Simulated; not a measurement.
Molecular dynamics of Li₆In₁₈HO

Input file:

```yaml
accuracy: low
crystal:
  lattice:
    - [6.330066, 0.0, 0.0]
    - [-3.165033, 9.715927, 0.0]
    - [0.0, 0.0, 22.229076]
  atoms:
    - { symbol: Li, position: [0.0, 0.0, 0.0449861] }
    - { symbol: In, position: [0.6647942, 0.8295883, 0.1459482] }
    - { symbol: In, position: [0.1647942, 0.8295883, 0.1459482] }
    - { symbol: In, position: [0.5, 0.0, 0.0449861] }
    - { symbol: Li, position: [0.2765294, 0.5530589, 0.1122942] }
    - { symbol: In, position: [0.3882647, 0.2765294, 0.0786401] }
    - { symbol: In, position: [0.8882647, 0.2765294, 0.0786401] }
    - { symbol: In, position: [0.7765294, 0.5530589, 0.1122942] }
    - { symbol: Li, position: [0.5530589, 0.1061177, 0.1796022] }
    - { symbol: In, position: [0.217853, 0.935706, 0.2805643] }
    - { symbol: In, position: [0.717853, 0.935706, 0.2805643] }
    - { symbol: In, position: [0.0530589, 0.1061177, 0.1796022] }
    - { symbol: Li, position: [0.8295883, 0.6591766, 0.2469103] }
    - { symbol: In, position: [0.9413236, 0.3826472, 0.2132562] }
    - { symbol: In, position: [0.4413236, 0.3826472, 0.2132562] }
    - { symbol: In, position: [0.3295883, 0.6591766, 0.2469103] }
    - { symbol: Li, position: [0.1061177, 0.2122355, 0.3142183] }
    - { symbol: In, position: [0.7709119, 0.0418238, 0.4151804] }
    - { symbol: In, position: [0.2709119, 0.0418238, 0.4151804] }
    - { symbol: In, position: [0.6061177, 0.2122355, 0.3142183] }
    - { symbol: Li, position: [0.3826472, 0.7652943, 0.3815263] }
    - { symbol: In, position: [0.4943825, 0.4887649, 0.3478723] }
    - { symbol: In, position: [0.9943825, 0.4887649, 0.3478723] }
    - { symbol: In, position: [0.8826472, 0.7652943, 0.3815263] }
    - { symbol: O, position: [0.5514029, 0.8857769, 0.5658972] }
    - { symbol: H, position: [0.5995833, 0.9025434, 0.6077343] }
basis:
  ecutwfc: 420.0
kpoints:
  mp_grid: { grid: [2, 1, 1] }
hamiltonian:
  xc: pbe
  dispersion: d3bj
scf:
  occupations: { method: fermi_dirac, width: 0.05 }
  lower_state_search: "off"
  max_iter: 50
md:
  timestep: 0.5
  n_steps: 200
  ensemble: nve
  initial_velocities: zero
  seed: 438764
  initial_site_velocities:
    - { site: 24, velocity: [0.0, 0.0, -0.010652] }
    - { site: 25, velocity: [0.0, 0.0, -0.010652] }
  constraints: [{ sites: [0, 3, 4, 5, 6, 7] }]
```

Launched with:

```bash
$ dft run input.yaml --threads 2 --pin off --max-ram 5120MiB --backend cpu --events-out ev --progress --plain --runs-dir out
```

It starts from an unrelaxed structure (largest force component 0.58 eV/Å).

Output, in part (step lines):

```
md step     0: t =     0.00 fs  T =    38.7 K  F+E_penalty+E_count = -102576.43159234 eV  E_kin = 0.100000 eV  conserved = -102576.33159263 eV  (22 SCF iters)
md step     1: t =     0.50 fs  T =    39.8 K  F+E_penalty+E_count = -102576.43438208 eV  E_kin = 0.102789 eV  conserved = -102576.33159299 eV  (9 SCF iters)
md step     2: t =     1.00 fs  T =    40.9 K  F+E_penalty+E_count = -102576.43732768 eV  E_kin = 0.105734 eV  conserved = -102576.33159411 eV  (9 SCF iters)
md step     3: t =     1.50 fs  T =    42.1 K  F+E_penalty+E_count = -102576.44041415 eV  E_kin = 0.108819 eV  conserved = -102576.33159540 eV  (9 SCF iters)
md step     4: t =     2.00 fs  T =    43.3 K  F+E_penalty+E_count = -102576.44362387 eV  E_kin = 0.112028 eV  conserved = -102576.33159632 eV  (9 SCF iters)
md step     5: t =     2.50 fs  T =    44.6 K  F+E_penalty+E_count = -102576.44694537 eV  E_kin = 0.115349 eV  conserved = -102576.33159634 eV  (4 SCF iters)
md step     6: t =     3.00 fs  T =    45.9 K  F+E_penalty+E_count = -102576.45037947 eV  E_kin = 0.118784 eV  conserved = -102576.33159539 eV  (4 SCF iters)
md step     7: t =     3.50 fs  T =    47.3 K  F+E_penalty+E_count = -102576.45393973 eV  E_kin = 0.122346 eV  conserved = -102576.33159381 eV  (3 SCF iters)
[... lines left out ...]
```

The steps, from the saved trajectory:

```
time (fs)  T (K)  potential energy less start (eV)  conserved less start (meV/atom)
        0     39                             0.000                             0.00
        3     46                            -0.019                             0.00
        6     55                            -0.043                             0.00
        9     66                            -0.072                             0.00
       12     80                            -0.107                             0.00
       15     96                            -0.147                             0.00
       18    114                            -0.195                             0.00
       21    135                            -0.249                             0.00
       24    159                            -0.310                             0.00
       27    185                            -0.378                             0.00
       30    215                            -0.455                             0.00
       33    247                            -0.540                             0.00
       36    283                            -0.632                             0.00
       39    323                            -0.734                             0.00
       42    365                            -0.845                             0.00
       45    412                            -0.966                             0.00
       48    465                            -1.101                             0.00
       51    524                            -1.254                             0.00
       54    591                            -1.429                             0.00
       57    668                            -1.626                             0.00
       60    749                            -1.837                             0.00
       63    821                            -2.024                            -0.01
       66    854                            -2.108                            -0.02
       69    799                            -1.966                            -0.03
       72    625                            -1.515                            -0.03
       75    402                            -0.938                             0.01
       78    319                            -0.723                             0.03
       81    471                            -1.117                             0.00
       84    716                            -1.750                            -0.02
       87    900                            -2.227                            -0.02
       90    995                            -2.471                            -0.01
       93   1029                            -2.560                            -0.01
       96   1032                            -2.567                             0.00
       99   1021                            -2.540                             0.00
```

All steps were run. The conserved energy stayed within 0.034 meV per atom of its start (net change -0.0013 meV per atom), so the integration is sound. A run of 0.1 ps of so small a system gives no equilibrium averages. Limits of this set-up: coarse k mesh, slab without dipole correction, odd electron count without spin, open-shell adsorbate without spin, a typed lattice constant that wasn't relaxed here, low accuracy level.

Mean squared displacements from the first frame to the last: Li 0.01 Å², In 0.01 Å², O 4.77 Å², H 9.15 Å².

Last frame:

```xyz
26
Lattice="6.3301 0.0000 0.0000 -3.1650 9.7159 0.0000 0.0000 0.0000 22.2291" Properties=species:S:1:pos:R:3
Li 0.000 0.000 1.000
In 1.593 7.977 3.147
In -1.599 8.061 3.183
In 3.165 0.000 1.000
Li 0.000 5.373 2.496
In 1.583 2.687 1.748
In 4.748 2.687 1.748
In 3.165 5.373 2.496
Li 3.180 1.097 4.188
In -1.540 9.004 6.139
In 1.542 9.088 6.239
In -0.020 1.025 4.059
Li 3.118 6.369 5.377
In 4.740 3.702 4.707
In 1.586 3.777 4.813
In 0.023 6.423 5.482
Li 0.013 2.056 6.997
In 4.781 0.505 9.359
In 1.618 0.420 9.339
In 3.163 2.135 7.023
Li 0.074 7.435 8.639
In 1.576 4.729 7.760
In 4.759 4.818 7.767
In 3.144 7.369 8.478
O 0.240 8.223 10.477
H 0.867 7.519 10.755
```

Run time: 25 min on 2 threads of AMD EPYC 7R43 64-Core Processor (Zen 3), with other jobs on the host, peak memory 2.7 GiB.
